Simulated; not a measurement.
The system is MoPd.

```
Pd Mo
1.0
     1.38767    0.80117    4.64477
    -1.38767    0.80117    4.64477
     0.00000   -1.60234    4.64477
Pd Mo
1 1
Direct
  0.50000 0.50000 0.50000
  0.00000 0.00000 0.00000
```

The cell comes from a database or a generator and needn't be the stable form of this composition.

Base run:

```yaml
Program: an electronic-structure code
Functional: PBEsol
Potentials_or_basis: all-electron LAPW, scalar-relativistic
Cutoff: 262 eV
Density_cutoff: 1046 eV
Basis_error_allowed: 0.001 eV/atom
k_mesh: 11 × 11 × 11
Occupations: fermi-dirac, width 0.05 eV
Spin: no spin polarisation
```

Its results: pressure -9.9 GPa.

Task: After a change of settings the same cell gave: pressure -3.3 GPa. Which change was it?
A. functional from PBEsol to r2SCAN
B. potentials or basis from all-electron LAPW, scalar-relativistic to all-electron LAPW, non-relativistic
C. functional from PBEsol to LDA; occupations from fermi-dirac, width 0.05 eV to gaussian, width 0.02 eV
D. functional from PBEsol to LDA

Result: B.

Caveats: relativity is left out, which matters for the heavier elements (some runs).

Not every run made on this cell is shown here.

Wall times with 2 atoms in the input: LDA band structure, 65 s; LDA single point, 69 s; r2SCAN band structure, 71 s; PBEsol band structure (4 runs), 60 s to 2.4 min each. They ran on one thread of various Arm Neoverse and Intel Xeon processors. Each time covers all that its run computed. The hosts were shared with other jobs. The program was a development build.
